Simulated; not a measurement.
# Ta: vibrations against volume, part 2 of 2

Aim: for Ta, follow the modes with volume.

DFT LDA, scalar-relativistic, plane waves, PAW.

**6. The cell at 1.02 of its volume**

input.yaml reads:

```yaml
crystal:
  lattice:
    - [-1.6385877298, 1.6385877298, 1.6385877298]
    - [1.6385877298, -1.6385877298, 1.6385877298]
    - [1.6385877298, 1.6385877298, -1.6385877298]
  atoms:
    - { symbol: Ta, position: [0.0, 0.0, 0.0] }
basis:
  ecutwfc: 420
kpoints:
  mp_grid: { grid: [20, 20, 20] }
hamiltonian:
  xc: lda
scf:
  occupations: { method: fermi_dirac, width: 0.15 }
output:
  forces: true
  stress: true
  eigenvalues: true
```

On the command line:

```console
dft run input.yaml --threads 1 --pin off --max-ram 3072MiB --backend cpu --events-out ev --progress --plain --runs-dir out
```

Standard output, shortened:

```text
Warning: RAYON_NUM_THREADS=1 ignored (pool sized by the plan → 1); use --threads N
[...]
Pseudopotentials: kind: paw
Pseudopotential: Ta, paw, valence charge 13, recommended cutoff 420 eV (normal), Ta.paw
Functional definition: SPW92
[...]
Crystal: 1 atoms, lattice volume = 17.598 Å³
Basis set: ecut = 420 eV, 321 PW (Γ)
Bands: 11, of which v1, the nominal top of the filled ones, is band 7 counted from 1 (6 counted from 0)
Symmetry: 48 space group operations
Space group: Im-3m (ITA 229), of the structure as read, at distance tolerance 2.6e-5 Å
k-points: 256 of 8000
[...]
SCF iter   1: F=—  HF=-9682.653842 eV  |F-HF|=—  |Δ(HF+E_count)|=         —  Δρ=5.01e-3  dr2=3.31e-3  ethr=1.77e-3  ⟨swp⟩=5.1  Hψ=15548  notcnv=0
[...]
SCF iter   6: F=-9682.652664 eV  HF=-9682.652664 eV  |F-HF|=1.96e-10  |Δ(HF+E_count)|=   3.23e-9  Δρ=1.14e-6  dr2=2.34e-10  ethr=5.11e-11  ⟨swp⟩=2.0  Hψ=9287  notcnv=0
[...]
SCF converged after 6 iterations
Free energy (F): -9682.652664 eV
[...]
E sigma→0 (E₀):  -9682.606030 eV
Entropy (-TS):   -0.093268 eV (-93.268 meV/atom)
Fermi energy:    18.816649 eV
[...]
--- Forces (eV/Å), atoms counted from 1 ---
  atom   1  Ta     0.00000000    -0.00000000     0.00000000
[...]
--- Stress (GPa, compression-positive) ---
       -4.136064      -0.000000       0.000000
       -0.000000      -4.136064      -0.000000
       -0.000000       0.000000      -4.136064
  P = ⅓ Tr σ = -4.1361 GPa (-41.361 kbar)
--- Band table (eV; the first three rows and the last of 256) ---
  k-point 0: bands = ["-48.2164", "-14.1213", "-14.1213", "-14.1213", "10.8347", "19.4683", "19.4683", "19.4683", "22.8056", "22.8056", "33.5947"]
[...]
```

It took 1.9 s on 1 thread of Intel Xeon Platinum 8488C (Sapphire Rapids), shared host; peak memory 0.38 GiB.

**7. Variant: eigensolver.kind davidson**

input.yaml, as its differences from that of step 6:

```diff
@@ -15,5 +15,6 @@
   occupations: { method: fermi_dirac, width: 0.15 }
+  eigensolver: { kind: davidson }
 output:
   forces: true
+  eigenvalues: true
   stress: true
-  eigenvalues: true
```

On the command line:

```console
dft run input.yaml --threads 1 --pin off --max-ram 3072MiB --backend cpu --events-out ev --progress --plain --runs-dir out
```

Standard output, shortened:

```text
Warning: RAYON_NUM_THREADS=1 ignored (pool sized by the plan → 1); use --threads N
[...]
[... 3 set-up lines as earlier in the session ...]
[...]
Crystal: 1 atoms, lattice volume = 17.598 Å³
Basis set: ecut = 420 eV, 321 PW (Γ)
Bands: 11, of which v1, the nominal top of the filled ones, is band 7 counted from 1 (6 counted from 0)
[... 2 set-up lines as earlier in the session ...]
k-points: 256 of 8000
[...]
SCF iter   1: F=—  HF=-9682.653514 eV  |F-HF|=—  |Δ(HF+E_count)|=         —  Δρ=4.93e-3  dr2=3.27e-3  ethr=1.77e-3  ⟨swp⟩=6.2  Hψ=11233  notcnv=0
[...]
SCF iter   6: F=-9682.652664 eV  HF=-9682.652664 eV  |F-HF|=2.51e-10  |Δ(HF+E_count)|=   2.28e-9  Δρ=1.90e-6  dr2=3.23e-10  ethr=4.03e-11  ⟨swp⟩=2.8  Hψ=4898  notcnv=0
the search or the solves at the SCF's close seem to have found levels that the self-consistency loop had missed (the run counts 3). By its estimate they hold under 1e-12 electrons; where the run keeps them, the occupations were computed again with them
[...]
SCF converged after 6 iterations
Free energy (F): -9682.652664 eV
[...]
E sigma→0 (E₀):  -9682.606030 eV
Entropy (-TS):   -0.093268 eV (-93.268 meV/atom)
Fermi energy:    18.816646 eV
[...]
--- Forces (eV/Å), atoms counted from 1 ---
  atom   1  Ta     0.00000000    -0.00000000     0.00000000
[...]
--- Stress (GPa, compression-positive) ---
       -4.136107      -0.000000       0.000000
        0.000000      -4.136107       0.000000
       -0.000000       0.000000      -4.136107
  P = ⅓ Tr σ = -4.1361 GPa (-41.361 kbar)
--- Band table (eV; the first three rows and the last of 256) ---
  k-point 0: bands = ["-48.2163", "-14.1213", "-14.1213", "-14.1213", "10.8347", "19.4683", "19.4683", "19.4683", "22.8056", "22.8056", "33.5947"]
[...]
```

Wall time 3.7 s (1 thread of Intel Xeon Platinum 8488C (Sapphire Rapids), shared host); peak memory 0.36 GiB.

```csv
run,ending,energy change,pressure (GPa),gap (eV),force (eV/Å),cycles,time
step 6,converged,0,-4.1,0.00,0.00,6,1.9 s
variant,converged,0.0 meV/atom,-4.1,0.00,0.00,6,3.7 s
```

Energy and cycle count are those of the reference, so the change (solver) left the result and the number of cycles as they were. Cost: 3.7 s against 1.9 s.

**8. Phonons at 1.02 V**

input.yaml, as its differences from that of step 6:

```diff
@@ -16,4 +16,12 @@
 output:
-  forces: true
-  stress: true
   eigenvalues: true
+phonons:
+  method: dfpt
+  eigenvectors: true
+  qmesh: [2, 2, 2]
+  temperatures: { t_max: 1000, t_step: 100 }
+  qpath:
+    path:
+      - [[0.0, 0.0, 0.0], [0.5, -0.5, 0.5], [0.0, 0.0, 0.5], [0.0, 0.0, 0.0], [0.25, 0.25, 0.25], [0.5, -0.5, 0.5]]
+      - [[0.25, 0.25, 0.25], [0.0, 0.0, 0.5]]
+    npoints: 8
```

On the command line:

```console
dft run input.yaml --threads 1 --pin off --max-ram 3072MiB --backend cpu --events-out ev --progress --plain --runs-dir out
```

Standard output:

```text
Warning: RAYON_NUM_THREADS=1 ignored (pool sized by the plan → 1); use --threads N
[... 6 set-up lines as earlier in the session ...]
Crystal: 1 atoms, lattice volume = 17.598 Å³
Basis set: ecut = 420 eV, 321 PW (Γ), exchange–correlation on 40×40×40 points (8 copies of the dense FFT grid, shifted against one another)
Bands: 11, of which v1, the nominal top of the filled ones, is band 7 counted from 1 (6 counted from 0)
[... 1 set-up line as earlier in the session ...]
k-points: 256 of 8000
[... 7 set-up lines as earlier in the session ...]
SCF iter   1: F=—  HF=-9682.653843 eV  |F-HF|=—  |Δ(HF+E_count)|=         —  Δρ=5.01e-3  dr2=3.31e-3  ethr=1.77e-3  ⟨swp⟩=5.1  Hψ=15548  notcnv=0
preconditioner: auto → none  [metal: Δε(μ)=0.009 eV  Ē_g=8.474 eV  σ=0.150 eV  W_gap=0.01  n_scr=0 (ndim 8)  ℏωp=19.8 eV  f_vac=0.000  D(μ)=1.27/eV (n_scr^D=12)]
SCF iter   2: F=—  HF=-9682.652677 eV  |F-HF|=—  |Δ(HF+E_count)|=   1.17e-3  Δρ=2.05e-3  dr2=3.21e-4  ethr=2.55e-5  ⟨swp⟩=1.5  Hψ=5148  notcnv=0
SCF iter   3: F=—  HF=-9682.652663 eV  |F-HF|=—  |Δ(HF+E_count)|=   1.40e-5  Δρ=4.85e-4  dr2=1.31e-5  ethr=2.47e-6  ⟨swp⟩=1.1  Hψ=2846  notcnv=0
SCF iter   4: F=—  HF=-9682.652664 eV  |F-HF|=—  |Δ(HF+E_count)|=   9.01e-7  Δρ=2.25e-5  dr2=3.69e-8  ethr=1.01e-7  ⟨swp⟩=1.1  Hψ=2839  notcnv=0
SCF iter   5: F=—  HF=-9682.652665 eV  |F-HF|=—  |Δ(HF+E_count)|=   8.48e-7  Δρ=5.61e-6  dr2=6.64e-9  ethr=2.84e-10  ⟨swp⟩=2.4  Hψ=4738  notcnv=0
SCF iter   6: F=—  HF=-9682.652665 eV  |F-HF|=—  |Δ(HF+E_count)|=   3.24e-9  Δρ=1.13e-6  dr2=2.35e-10  ethr=5.11e-11  ⟨swp⟩=2.4  Hψ=4204  notcnv=0
SCF iter   7: F=-9682.652665 eV  HF=-9682.652665 eV  |F-HF|=5.46e-12  |Δ(HF+E_count)|=  1.09e-10  Δρ=1.82e-7  dr2=2.12e-12  ethr=1.00e-12  ⟨swp⟩=6.1  Hψ=11337  notcnv=0
SCF 1 converged in 7 iterations: F = -9682.652665 eV  dr2 = 2.12e-12
NSCF: frozen V_eff on 256 k-points
NSCF: frozen V_eff on 641 k-points
DFPT response loops at q = (0, 0, 0) (fractional): preconditioner auto → Kerker (q_TF=auto, 2.594 Å⁻¹) (partly filled bands, converged f_vac=0.000); β = 1.00, the filter's whole step (`scf.mixing.beta` (0.50) is not read by the response loops under this deck's `scf.mixing.preconditioner`; to damp them name `kerker` or `kerker_dos`, under which they read `scf.mixing.beta`, and type it under 1.00, their step now; both keys bind the ground state too); Broyden in place of MSR1
NSCF: frozen V_eff on 4224 k-points
DFPT response loops at q = (0, 0, -0.5) (fractional): mixed as the last ones told, above
NSCF: frozen V_eff on 1282 k-points
DFPT response loops at q = (-0.5, -0.5, -0.5) (fractional): mixed as the last ones told, above
SCF converged after 7 iterations
Free energy (F): -9682.652665 eV
Harris-Foulkes:  -9682.652665 eV  (|F-HF|=5.46e-12)
Internal energy: -9682.559396 eV  (E = F + TS)
E sigma→0 (E₀):  -9682.606030 eV
Entropy (-TS):   -0.093268 eV (-93.268 meV/atom)
Fermi energy:    18.816642 eV
--- Per-component energies (eV) ---
  E_band       = -100.960175
  E_kinetic    = 367.198310
  E_local      = -540.719080  (includes V_loc(G=0)·N_el)
  E_nonlocal   = 20.907431
  E_hartree    = 187.159780
  E_xc         = -217.101047
  E_vxc        = -204.413280  (∫ρ·V_xc dr)
  E_paw        = -8149.066667  (= ΣΔE_a)
  E_vpaw       = -118.253287  (= ΣTr[D̂ρ^β])
  E_aug_tail   = 0.000153  (compensation charges beyond the density's cutoff)
  E_ewald      = -1351.197180
  E_core_change = 0.258903  (= ΣΔE_core)
  E_smearing   = -0.093268  (= −TS)
  E_closure    = 0.000000  (closes the sum)
  Σ components = -9682.652665   (vs F -9682.652665, Δ=0.00e0)
--- Band table (eV; the first three rows and the last of 256) ---
  k-point 0: bands = ["-48.2164", "-14.1213", "-14.1213", "-14.1213", "10.8347", "19.4683", "19.4683", "19.4683", "22.8056", "22.8056", "33.5947"]
  k-point 1: bands = ["-48.2133", "-14.1555", "-14.1318", "-14.1215", "10.9501", "19.3931", "19.4489", "19.5816", "22.6788", "22.8055", "33.6996"]
  k-point 2: bands = ["-48.2042", "-14.2536", "-14.1621", "-14.1221", "11.2864", "19.1829", "19.3693", "19.9189", "22.3948", "22.8108", "33.9784"]
  k-point 255: bands = ["-47.9916", "-15.0086", "-15.0086", "-15.0086", "14.8413", "14.8413", "25.7702", "25.7702", "25.7702", "27.6744", "27.6744"]
--- Phonons (Γ-DFPT): 1 representative perturbation + reference (Σ response iterations 2) ---
  ASR residual: 2.721e-4 → 0.000e0 eV/Å²; symmetrization residual: 7.579e-14 eV/Å²
  ASR residual per site (eV/Å²): 2.72e-4
  Γ frequencies (cm⁻¹): 0.00 0.00 0.00
--- Phonons (arbitrary-q DFPT): 3 irreducible q on the 2×2×2 mesh ---
  q = [0.0000, 0.0000, 0.0000] (star 1, of the zone-centre solve; hermiticity 6.10e-11, symmetrization 2.79e-10): -0.00 -0.00 -0.00
  q = [0.0000, 0.0000, -0.5000] (star 6, 2 solved perturbations in 3278 linear systems a pass and spin channel, the states on 2112 of 8000 k-point pairs; hermiticity 1.60e-6, symmetrization 7.97e-7): 93.24 141.64 143.43
  q = [-0.5000, -0.5000, -0.5000] (star 1, 1 solved perturbation on 641 of 8000 k-point pairs; hermiticity 6.10e-7, symmetrization 3.05e-7): 165.97 165.97 165.97
  sum rule: each row above includes the acoustic sum rule's correction from the zone centre's row sums; it moved no ω² by more than (0.64 cm⁻¹)²
  mesh force constants: q→R imaginary residual 0.00e0; ASR residual 2.721e-4 → 0.000e0 eV/Å²; symmetrization residual 1.243e-14 eV/Å²
  interpolated dispersion: 50 rows × 3 modes
  density of states and harmonic sums: on the 26×26×26 q-mesh, interpolated from the force constants of a 2×2×2 supercell (no non-analytic term)
  largest difference from the sums on the solved wave vectors: F 7.55e-2 eV, S 1.08e-4 and C_V 3.23e-5 eV/K
  zero-point energy: 0.022820 eV/cell   skipped modes (ω ≤ 0): 3   left out of the sums: 5.69e-5 of the cell's modes: C_V's classical limit lies that fraction below 3 k_B per atom; for a crystal, a wire or a layer, F and S can be off by more, and a phonons.interpolated_qmesh denser along its periods is the remedy for the sampling
```

It took 54 s on 1 thread of Intel Xeon Platinum 8488C (Sapphire Rapids), shared host; peak memory 1.2 GiB.

From phbands.tsv, interpolated from the 2×2×2 mesh, the frequencies at the labelled points (cm⁻¹; i: imaginary):

```
point  frequencies
    H  166 166 166
    N   93 142 143
    P  133 133 133
```

Phonon density of states in bins of 5 cm⁻¹:

| bin centre (cm⁻¹) | share of modes (%) |
| --- | --- |
| 2.5 | 0.0 |
| 7.5 | 0.0 |
| 12.5 | 0.0 |
| 17.5 | 0.0 |
| 22.5 | 0.1 |
| 27.5 | 0.1 |
| 32.5 | 0.2 |
| 37.5 | 0.3 |
| 42.5 | 0.3 |
| 47.5 | 0.4 |
| 52.5 | 0.6 |
| 57.5 | 0.7 |
| 62.5 | 0.9 |
| 67.5 | 1.1 |
| 72.5 | 1.3 |
| 77.5 | 1.6 |
| 82.5 | 2.0 |
| 87.5 | 2.5 |
| 92.5 | 3.5 |
| 97.5 | 4.2 |
| 102.5 | 4.5 |
| 107.5 | 4.8 |
| 112.5 | 5.3 |
| 117.5 | 5.5 |
| 122.5 | 5.0 |
| 127.5 | 5.4 |
| 132.5 | 6.8 |
| 137.5 | 9.3 |
| 142.5 | 14.7 |
| 147.5 | 8.2 |
| 152.5 | 5.2 |
| 157.5 | 3.5 |
| 162.5 | 2.0 |
| 167.5 | 0.1 |

phthermo.tsv, divided by the number of atoms:

```csv
T (K),F_vib (meV),S (k_B),C_V (k_B)
0,22.8,0.00,0.00
100,17.3,1.76,2.31
200,-6.3,3.57,2.80
300,-42.4,4.73,2.91
400,-86.9,5.57,2.95
500,-137.9,6.23,2.97
600,-194.0,6.77,2.98
700,-254.4,7.23,2.98
800,-318.5,7.63,2.99
900,-385.8,7.98,2.99
1000,-456.0,8.30,2.99
```

**9. How the modes move with volume**

γ = −d ln ν / d ln V from the cells at 0.98 and 1.02 of the volume, modes matched by rank (crossings can mismatch them); frequencies in cm⁻¹:

```csv
q,0.98 V,V,1.02 V,γ
0.00 0.00 -0.50,99,96,93,1.39
0.00 0.00 -0.50,147,144,142,0.91
0.00 0.00 -0.50,161,152,143,2.88
-0.50 -0.50 -0.50,179,172,166,1.83
```

The strained cells stand under 4.54 and -4.14 GPa, so B = −dP/d ln V ≈ 217 GPa.

**10. Summary of results**

This closing draws on all 2 parts.

```
                                                                                                    quantity                    value
                                                                             highest frequency on the q mesh                 172 cm⁻¹
                                                                                           zero-point energy            23.7 meV/atom
                                                                                          S and C_V at 300 K   4.62 and 2.90 k_B/atom
                                                                   highest frequency on the q mesh at 0.98 V                 179 cm⁻¹
                                                                   highest frequency on the q mesh at 1.02 V                 166 cm⁻¹
                                                                         bulk modulus from the two pressures                  217 GPa
                                                                                   mode Grüneisen parameters  0.91 to 2.88, mean 1.74
step 4, run with ecutwfc 700 eV, mixing.algorithm anderson, mixing.beta 0.3, mixing.ndim 16 (against step 3)            -0.8 meV/atom
                                                 step 7, run with eigensolver.kind davidson (against step 6)             0.0 meV/atom
```

**Reading.** No mode on the 2×2×2 mesh is imaginary. The q mesh is coarse, so values between its points are rough. At 300 K the heat capacity has reached 97 % of the Dulong–Petit value, so most modes are already excited. All real modes stiffen on compression, as in most solids, which favours positive thermal expansion. The runs treat Ta without spin-orbit coupling. For a metal these values are sensitive to the k mesh.
